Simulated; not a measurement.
# PO: from a guess to a relaxed structure, part 3 of 4

The task: take a trial cell of PO to zero force and stress.

DFT PBE, scalar-relativistic, plane waves, PAW.

### Step 6. Full relaxation

The end of the coarse run is the new start.

File input.yaml:

```yaml
crystal:
  lattice:
    - [2.6966150907, 0.7332330776, 0.0]
    - [-0.7042209999, 2.5546681263, 0.0]
    - [0.0, 0.0, 23.9133982]
  atoms:
    - { symbol: P, position: [0.8273808037, 0.9112415888, 0.3353458011] }
    - { symbol: O, position: [0.8273657163, 0.4112399012, 0.2919176215] }
  periodic: [true, true, false]
basis:
  ecutwfc: 420
kpoints:
  mp_grid: { grid: [20, 20, 1] }
hamiltonian:
  xc: pbe
scf:
  occupations: { method: gaussian, width: 0.1 }
output:
  forces: true
  stress: true
  eigenvalues: true
  write_density: true
  write_potential: true
  elf: true
  volumetric_format: npy
relax:
  adjacent_minimum: "off"
  f_tol: 0.01
  max_steps: 80
  cell: { stress_2d_tol: 0.02 }
```

The run is started by

```bash
dft run input.yaml --threads 1 --pin off --max-ram 2048MiB --backend cpu --events-out ev --progress --plain --runs-dir out
```

The log of the run:

```text
Warning: crystal.periodic: the lattice vector that does not repeat stood 0.000° off the slab's normal, 23.913 Å along it as the deck builds it. The run solves the slab on a vector along the normal, 25.877 Å long, with every atom where it was (on the deck's vector they left 22.87 Å outside them, and the widest stretch free of ions among them is 1.04 Å). A fractional position that the run reports is one of the run's cell, which starts as this one, and not of the deck's: it goes into a deck with that cell's vectors. The slab on that cell runs as it stands in a deck that lists each atom with its symbol and moment, types crystal.periodic and leaves out crystal.checkpoint, crystal.saddle_side, crystal.structure_sha256, crystal.space_group, crystal.setting, crystal.reduce_to_primitive, crystal.supercell, crystal.defects and each atom's wyckoff. Where those keys changed the vectors of the plane, lay the indices of each lattice_plane and lattice_line anew on these rows. Along the normal they count this vector already. An outside_sphere can name other atoms there (type this run's as sites). In the order of the run's atom list the slab is: crystal.lattice: [[2.6966150907, 0.7332330776, 0.0], [-0.7042209999, 2.5546681263, 0.0], [0.0, -0.0, 25.877030703751835]]; position: [0.8273808036999999, 0.9112415888000001, 0.30989868073386057]; position: [0.8273657163, 0.4112399012, 0.2697659713915424];
Warning: the atoms were moved onto the symmetric positions of the space group found under crystal.symmetry.tolerance 1.0e-5 (fractional; no operation is sought that the atoms, as they stand in a round, miss by more than twice it, and no atom is moved by as much as it), and the run uses the moved positions. Before a round's move an operation carried an atom to 4.24e-5 Å from where it should land, the largest such distance. Atom 0 (counting from 0) moved farthest, by 2.12e-5 Å; the longest move in fractions of the cell, of whichever atom, is 0.75 of the tolerance, in 1 round. To run the atoms as typed, lower crystal.symmetry.tolerance until the operations that they miss are no longer found, or set crystal.symmetry.detect: false (a key that needs symmetry detection or time reversal refuses this as the deck is read). The cell that the run holds for the slab and the positions used, fractions of it, in the order of the run's atom list, to be typed as slab_cell_height_set says: crystal.lattice: [[2.6966150907, 0.7332330776, 0.0], [-0.7042209999, 2.5546681263, 0.0], [0.0, -0.0, 25.877030703751835]]; position: [0.8273732599999999, 0.911240745, 0.30989868073386057]; position: [0.8273732599999999, 0.411240745, 0.2697659713915424];
Warning: RAYON_NUM_THREADS=1 ignored (pool sized by the plan → 1); use --threads N
crystal.periodic: the lattice vector that does not repeat stood 0.000° off the slab's normal, 23.913 Å along it as the deck builds it. The run solves the slab on a vector along the normal, 25.877 Å long, with every atom where it was (on the deck's vector they left 22.87 Å outside them, and the widest stretch free of ions among them is 1.04 Å). A fractional position that the run reports is one of the run's cell, which starts as this one, and not of the deck's: it goes into a deck with that cell's vectors. The slab on that cell runs as it stands in a deck that lists each atom with its symbol and moment, types crystal.periodic and leaves out crystal.checkpoint, crystal.saddle_side, crystal.structure_sha256, crystal.space_group, crystal.setting, crystal.reduce_to_primitive, crystal.supercell, crystal.defects and each atom's wyckoff. Where those keys changed the vectors of the plane, lay the indices of each lattice_plane and lattice_line anew on these rows. Along the normal they count this vector already. An outside_sphere can name other atoms there (type this run's as sites). In the order of the run's atom list the slab is: crystal.lattice: [[2.6966150907, 0.7332330776, 0.0], [-0.7042209999, 2.5546681263, 0.0], [0.0, -0.0, 25.877030703751835]]; position: [0.8273808036999999, 0.9112415888000001, 0.30989868073386057]; position: [0.8273657163, 0.4112399012, 0.2697659713915424];
Engine: dft, aarch64-unknown-linux-gnu
Pseudopotentials: kind: paw
Pseudopotential: P, paw, valence charge 5, recommended cutoff 420 eV (normal), P.paw
Pseudopotential: O, paw, valence charge 6, recommended cutoff 420 eV (normal), O.paw
Functional definition: PBE
  parameter kappa = 0.804
  parameter beta = 0.06672455060314922
  exchange = pbe_x(kappa = kappa, mu = beta*pi^2/3)
  correlation = pbe_c(beta = beta)
Crystal: 2 atoms, lattice volume = 191.628 Å³
Basis set: ecut = 420 eV, 3785 PW (Γ), exchange–correlation on 40×36×360 points (8 copies of the dense FFT grid, shifted against one another)
Bands: 10, of which v1, the nominal top of the filled ones, is band 6 counted from 1 (5 counted from 0)
Symmetry: 2 space group operations
Space group: P2 (ITA 3), of the structure as read, at distance tolerance 5.8e-5 Å
k-points: 202 of 400
Non-local potential: P, projectors of the file, l = 0: 2, l = 1: 2, l = 2: 2
Non-local potential: O, projectors of the file, l = 0: 2, l = 1: 2, l = 2: 1
PAW form: soft (Blöchl's): semilocal exchange-correlation on the pseudo side does not see the compensation charge
PAW one-centre angular grid: P, 110 points (default); XC on 64 Gauss nodes
PAW one-centre angular grid: O, 110 points (default); XC on 64 Gauss nodes
Initial density: superposition of atomic densities (neutral atoms: chi_scale 0, normalization atom), corrected by the library's trained network
Initial wavefunctions: pseudopotential atomic-orbital guess
Functional: x = pbe(κ = 0.804, μ = 0.2195149727645171), c = pbe(β = 0.06672455060314922)
SCF iter   1: F=—  HF=-1322.224666 eV  |F-HF|=—  |Δ(HF+E_count)|=         —  Δρ=3.02e-3  dr2=3.13e-2  ethr=1.77e-3  ⟨swp⟩=10.5  Hψ=22741  notcnv=0
preconditioner: auto → LDOS  [metal: Δε(μ)=0.099 eV  Ē_g=11.685 eV  σ=0.100 eV  W_gap=0.44  n_scr=12 (ndim 8)  ℏωp=8.0 eV  f_vac=0.804  D(μ)=0.36/eV (n_scr^D=4)  β→1.0]
SCF iter   2: F=—  HF=-1322.224227 eV  |F-HF|=—  |Δ(HF+E_count)|=   4.39e-4  Δρ=2.00e-3  dr2=3.10e-2  ethr=2.85e-4  ⟨swp⟩=3.7  Hψ=6188  notcnv=0  defer=63
SCF iter   3: F=—  HF=-1322.218223 eV  |F-HF|=—  |Δ(HF+E_count)|=   6.00e-3  Δρ=8.57e-4  dr2=2.10e-3  ethr=2.82e-4  ⟨swp⟩=3.0  Hψ=3912  notcnv=0  defer=63
SCF iter   4: F=—  HF=-1322.218030 eV  |F-HF|=—  |Δ(HF+E_count)|=   1.93e-4  Δρ=1.45e-4  dr2=3.75e-5  ethr=1.91e-5  ⟨swp⟩=2.8  Hψ=3938  notcnv=0  defer=62
SCF iter   5: F=—  HF=-1322.218135 eV  |F-HF|=—  |Δ(HF+E_count)|=   1.05e-4  Δρ=2.84e-5  dr2=1.33e-6  ethr=3.41e-7  ⟨swp⟩=3.2  Hψ=3972  notcnv=0  defer=62
iter 6 did not close the SCF: its close was put off until two iterations running show no level that it waits for move by more than its bar (scf_convergence_deferred on its scf_iter line)
SCF iter   6: F=-1322.218137 eV  HF=-1322.218137 eV  |F-HF|=5.69e-8  |Δ(HF+E_count)|=   2.46e-6  Δρ=5.21e-6  dr2=7.99e-8  ethr=9.09e-10  ⟨swp⟩=19.6  Hψ=25555  notcnv=0
iter 7 did not close the SCF: its close was put off until two iterations running show no level that it waits for move by more than its bar (scf_convergence_deferred on its scf_iter line)
SCF iter   7: F=-1322.218137 eV  HF=-1322.218137 eV  |F-HF|=9.54e-9  |Δ(HF+E_count)|=   8.21e-8  Δρ=1.29e-6  dr2=4.73e-9  ethr=7.26e-10  ⟨swp⟩=11.7  Hψ=17008  notcnv=0
SCF iter   8: F=-1322.218137 eV  HF=-1322.218137 eV  |F-HF|=2.76e-10  |Δ(HF+E_count)|=   1.09e-8  Δρ=3.96e-7  dr2=3.62e-10  ethr=4.30e-11  ⟨swp⟩=10.3  Hψ=15508  notcnv=0
SCF 1 converged in 8 iterations: F = -1322.218137 eV  dr2 = 3.62e-10
relax step   1: F+E_penalty+E_count = -1322.21813742 eV  Δ(F+E_penalty+E_count) = +0.000e0 eV  max|allowed force component| = 2.430e-1 eV/Å  Δτ_max = 0.0000 Å  P = -0.462 N/m  Ω = 191.628 Å³  fix = [c, alpha, beta]  reactions: c +0.000 N/m  (8 SCF iters, dr2 threshold 1.00e-7 eV, accepted)
[... from here on, the SCF cycles and remarks between the steps are left out ...]
relax step   2: F+E_penalty+E_count = -1322.22140727 eV  Δ(F+E_penalty+E_count) = -3.270e-3 eV  max|allowed force component| = 1.552e-1 eV/Å  Δτ_max = 0.0039 Å  P = -0.271 N/m  Ω = 190.489 Å³  energy of the carried Pulay correction = +4.565e-4 eV  fix = [c, alpha, beta]  reactions: c +0.000 N/m  (6 SCF iters, dr2 threshold 2.00e-7 eV, accepted)
relax step   3: F+E_penalty+E_count = -1322.22466600 eV  Δ(F+E_penalty+E_count) = -3.259e-3 eV  max|allowed force component| = 2.687e-2 eV/Å  Δτ_max = 0.0082 Å  P = -0.117 N/m  Ω = 189.216 Å³  energy of the carried Pulay correction = +9.705e-4 eV  fix = [c, alpha, beta]  reactions: c +0.000 N/m  (7 SCF iters, dr2 threshold 2.00e-7 eV, accepted)
relax step   4: F+E_penalty+E_count = -1322.22521904 eV  Δ(F+E_penalty+E_count) = -5.530e-4 eV  max|allowed force component| = 8.606e-3 eV/Å  Δτ_max = 0.0025 Å  P = -0.026 N/m  Ω = 188.486 Å³  energy of the carried Pulay correction = +1.266e-3 eV  fix = [c, alpha, beta]  reactions: c +0.000 N/m  (6 SCF iters, dr2 threshold 6.92e-8 eV, accepted)
relax step   5: F+E_penalty+E_count = -1322.22534416 eV  Δ(F+E_penalty+E_count) = -1.251e-4 eV  max|allowed force component| = 9.066e-4 eV/Å  Δτ_max = 0.0007 Å  P = +0.002 N/m  Ω = 188.213 Å³  energy of the carried Pulay correction = +1.377e-3 eV  fix = [c, alpha, beta]  reactions: c +0.000 N/m  (7 SCF iters, accepted)
relax step   6: F+E_penalty+E_count = -1322.22434255 eV  Δ(F+E_penalty+E_count) = +1.002e-3 eV  max|allowed force component| = 2.378e-4 eV/Å  Δτ_max = 0.0000 Å  P = -0.029 N/m  Ω = 188.213 Å³  fix = [c, alpha, beta]  reactions: c +0.000 N/m  stress off target by 6.61e-2 N/m on what of the cell is left free  SCF on the basis re-selected at this cell (its energy is not comparable with the rows above)  (6 SCF iters)
relax step   7: F+E_penalty+E_count = -1322.22440429 eV  Δ(F+E_penalty+E_count) = -6.173e-5 eV  max|allowed force component| = 2.612e-3 eV/Å  Δτ_max = 0.0007 Å  P = -0.004 N/m  Ω = 188.059 Å³  energy of the carried Pulay correction = +4.844e-5 eV  fix = [c, alpha, beta]  reactions: c +0.000 N/m  (7 SCF iters, accepted)
relax step   8: F+E_penalty+E_count = -1322.22435104 eV  Δ(F+E_penalty+E_count) = +5.325e-5 eV  max|allowed force component| = 2.657e-3 eV/Å  Δτ_max = 0.0000 Å  P = -0.005 N/m  Ω = 188.059 Å³  fix = [c, alpha, beta]  reactions: c +0.000 N/m  stress off target by 1.02e-2 N/m on what of the cell is left free  SCF on the basis re-selected at this cell (its energy is not comparable with the rows above)  (7 SCF iters)
basis re-selected at this cell: Δ(F+E_penalty+E_count) = +5.325e-5 eV, ΔP = -0.001 N/m vs the last step (what re-selecting the basis moved, of the pressure what is left beyond the Pulay correction that the steps carried, after the strain that the cell walked since its last selection, with what the two solves' SCF thresholds leave and, on support functions, any second-order correction that the steps lacked; it is no measure of the basis error at this ecutwfc). This SCF's stress stands 1.02e-2 N/m from its target on what of the cell is left free (relax.cell.stress_2d_tol is 2.00e-2 N/m) and its largest allowed force component is 2.66e-3 eV/Å (relax.f_tol is 1.00e-2 eV/Å): within both
WARN: The output density's exchange-correlation potential varies sharply where the density is thin. Do not read a vacuum level from v_tot or v_xc, or from such a field of the output density. On a cell that repeats whose density bears no net charge and no dipole along the vacuum's axis use v_es (v_loc + v_h of the components); under efield.dipole_correction with no amplitude use v_es + v_field, which holds any external_charges[].barrier, or the levels of the report's work_function block, which leave it out; under a non-zero efield.amplitude the vacuum is tilted and has no level; on a cell that repeats and bears such a dipole with no correction it is tilted too, and efield.dipole_correction with no amplitude gives each side of its ramp a level where efield: is served; in a cell that repeats whose density bears a net charge (total_charge, or a fill off its count) it is curved and has none; of a slab under crystal.periodic whose density bears no net charge use v_es, which has a level on each side, short of where the two are joined; of another it falls or rises all the way out and has none; of a slab beside external_charges read slab_vacuum_level instead, which it has where they leave it neutral. The grid or the basis barely resolves most such structure, and the values can differ between equally converged runs; as a rule a tighter scf.convergence.dr2_threshold does not remove it. Where the density itself ripples (under the LDA too) a higher basis.ecutwfc lessens it. The files hold the spikes' plane waves up to the density's cutoff. Files: v_tot_of_output_density and the like, and their columns of v_z.tsv (output.write_potential); v_xc_of_output_density and the like, and their columns of v_comp_z.tsv (output.write_potential_components). Measured: with its Gaussian average of σ = 0.25 Å subtracted twice, the exchange-correlation potential is over 0.1 eV at 4 of the grid points where the equally averaged density (valence and model cores) is under 1e-3 e/Å³, and 0.117 eV at the most among them, at an averaged density of 7.6e-8 e/Å³. The input density's (outcome.potential() and, of a run that writes arrays, v_tot and v_xc) is over 0.1 eV, so measured, at 4 points of its own thin density, 0.115 eV at the most. See output.write_potential in the manual, Limitations
SCF converged after 7 iterations
Free energy (F): -1322.224351 eV
Harris-Foulkes:  -1322.224351 eV  (|F-HF|=1.14e-12)
Internal energy: -1322.221053 eV  (E = F + TS)
E sigma→0 (E₀):  -1322.222702 eV
Entropy (-TS):   -0.003298 eV (-1.649 meV/atom)
Fermi energy:    -4.401332 eV
--- Per-component energies (eV) ---
  E_band       = -155.967910
  E_kinetic    = 246.077358
  E_local      = -8955.740630  (includes V_loc(G=0)·N_el)
  E_nonlocal   = 81.146063
  E_hartree    = 4334.729557
  E_xc         = -134.469652
  E_vxc        = -153.859219  (∫ρ·V_xc dr)
  E_paw        = -727.172162  (= ΣΔE_a)
  E_vpaw       = -43.053037  (= ΣTr[D̂ρ^β])
  E_aug_tail   = 0.002435  (compensation charges beyond the density's cutoff)
  E_ewald      = 3833.205977
  E_smearing   = -0.003298  (= −TS)
  E_closure    = -0.000000  (closes the sum)
  Σ components = -1322.224351   (vs F -1322.224351, Δ=0.00e0)
--- Forces (eV/Å), atoms counted from 1 ---
  atom   1  P      0.00000000     0.00000000    -0.00265680
  atom   2  O      0.00000000     0.00000000     0.00265665
  max |Σ_I F_I| component: 1.54e-7 eV/Å
--- 2D stress c σ (N/m, compression-positive) ---
       -0.009957      -0.001485       0.000000
       -0.001485      -0.000136       0.000000
        0.000000       0.000000       0.000000
  P = ½ c Tr σ = -0.0050 N/m
--- Band table (eV; the first three rows and the last of 202) ---
  k-point 0: bands = ["-27.9837", "-15.7237", "-11.6941", "-9.6294", "-9.4736", "-4.3635", "-0.9092 (-0.9181°)", "-0.2393", "-0.0006", "0.3436"]
  k-point 1: bands = ["-27.9536", "-15.7071", "-11.8892", "-9.6058", "-9.4374", "-4.2073", "-0.8462 (-0.8556°)", "-0.2360", "0.0580", "0.3704"]
  k-point 2: bands = ["-27.8645", "-15.6708", "-12.3784", "-9.5364", "-9.3584", "-3.8015", "-0.6590 (-0.6696°)", "-0.2285", "0.2323", "0.3619"]
  k-point 201: bands = ["-26.0145", "-17.1055", "-11.6354", "-10.6685", "-8.1646", "-7.7629", "-2.5801", "0.7031", "2.7245", "3.1107"]
  ° read free of the cell's end (the report's vacuum.weakly_bound_levels)
--- Relaxed structure (6 steps of the walk, 6 accepted, 2 SCFs on fresh bases) ---
  F+E_penalty+E_count = -1322.22435104 eV   max|allowed force component| = 2.657e-3 eV/Å   (the final SCF, on the basis selected at the relaxed cell)
  cell:  # Å, volume = 188.0594 Å³
    - [2.6931995251678114, 0.7372568265304383, 0.0]
    - [-0.6874394690843451, 2.5102502268320457, 0.0]
    - [0.0, 0.0, 25.877030703751835]
  atoms:
    - { symbol: P, position: [0.8273732599999999, 0.9112407450000002, 0.3105147690128338] }
    - { symbol: O, position: [0.8273732599999999, 0.4112407450000001, 0.26914988311256927] }
```

Run time: 17 min. Hardware: 1 thread of Arm Neoverse N1, shared host; peak memory 0.94 GiB.

The steps of the relaxation:

```
step  energy from step 1 (eV/cell)  largest force component (eV/Å)  area (Å²)
   1                        0.0000                          0.2430      7.405
   2                       -0.0033                          0.1552      7.361
   3                       -0.0065                          0.0269      7.312
   4                       -0.0071                          0.0086      7.284
   5                       -0.0072                          0.0009      7.273
   6                       -0.0062                          0.0002      7.273
   7                       -0.0063                          0.0026      7.267
   8                       -0.0062                          0.0027      7.267
```

Step 1 is the start. The plane-wave basis is chosen anew at steps 6, 8, where the geometry repeats and the energy can jump. The program itself set the box along c to 25.9 Å, to cut off the images.

```
                                              before          after
                                 a (Å)         2.795          2.792
                                 b (Å)         2.650          2.603
                                 γ (°)          90.2           90.0
                        area (Å²/atom)          3.70           3.63
thickness between outermost nuclei (Å)          1.04           1.07
                 shortest distance (Å)         1.683          1.685
                           layer group  p112 (No. 3)  pmm2 (No. 23)
```

Density in a lattice plane of the grid's cell (edges 2.60 and 25.88 Å, at 0.827 of the third edge), which holds P and O.

Ten even steps from '0' (0.00 e/Å³) to '9' (2.55 e/Å³):
```
000000
000000
000000
000000
000000
000000
000000
000000
000000
000000
000000
000000
100001
133331
029920
000000
000000
000000
000000
000000
```
Columns run along the first of these edges and rows up along the second, over one cell in 6 and 20 even steps from the bottom left corner. Atoms in the plane (fractional): P at (0.91, 0.31), O at (0.41, 0.27).

ELF in the same plane.

Ten even steps from ' ' (0.00) to '@' (0.95):
```
            
            
            
            
            
            
            
            
            
            
            
..        ..
@@%%::::%%@@
  ##******  
..##%%@@##..
    ....    
            
            
            
            
```
Columns run along the first of these edges and rows up along the second, over one cell in 6 and 20 even steps from the bottom left corner. Atoms in the plane (fractional): P at (0.91, 0.31), O at (0.41, 0.27).

Both are smooth fields of the valence electrons: close to the nuclei they are not physical.

Outside the cores ELF peaks at 0.96 beside P, off the lines to its neighbours, 0.9 Å from P; 0.89 beside O, off the lines to its neighbours, 0.6 Å from O; 0.82 on the O–P line, 0.7 Å from O.

### Step 7. The same system, input altered

File input.yaml:

```yaml
crystal:
  lattice:
    - [2.6931995252, 0.7372568265, 0.0]
    - [-0.6874394691, 2.5102502268, 0.0]
    - [0.0, 0.0, 25.8770307038]
  atoms:
    - { symbol: P, position: [0.82737326, 0.911240745, 0.310514769] }
    - { symbol: O, position: [0.82737326, 0.411240745, 0.2691498831] }
  periodic: [true, true, false]
basis:
  ecutwfc: 420
kpoints:
  mp_grid: { grid: [20, 20, 1] }
hamiltonian:
  xc: pbe
scf:
  occupations: { method: fixed }
  max_iter: 100
output:
  forces: true
  eigenvalues: true
  stress: true
```

The run is started by

```bash
dft run input.yaml --threads 1 --pin off --max-ram 2048MiB --backend cpu --events-out ev --progress --plain --runs-dir out
```

The log of the run:

```text
Error: inconsistent input (scf.occupations.method, magnetization): a σ = 0 step fill (method: fixed, or a smearing width below the step floor) cannot realise an odd electron count (11) without a locked total moment — the per-k integer fill puts the same N_el/2 bands in each spin channel; set magnetization.spin_polarized: true with magnetization.spin_locking.lock_magnetization: hard and an odd magnetization.initial_magnetization (the unpaired electron then fills one channel), or use a smearing method with a finite width, such as fermi_dirac
```

Wall time 0.07 s (1 thread of Arm Neoverse N1, shared host); peak memory 0.089 GiB.

### Step 8. Diagnosis

The program refused the input before any cycle. The line that matters: «inconsistent input (scf.occupations.method, magnetization): a σ = 0 step fill (method: fixed, or a smearing width below the step floor) cannot realise an odd electron count (11) without a locked total moment ...»

Look at the input: scf.occupations.method is fixed. Integer fillings are wrong where bands cross the Fermi level, and an odd count or a moment must be fixed by hand.

The cure: set scf.occupations.method to gaussian.

(Continued in part 4 of 4.)
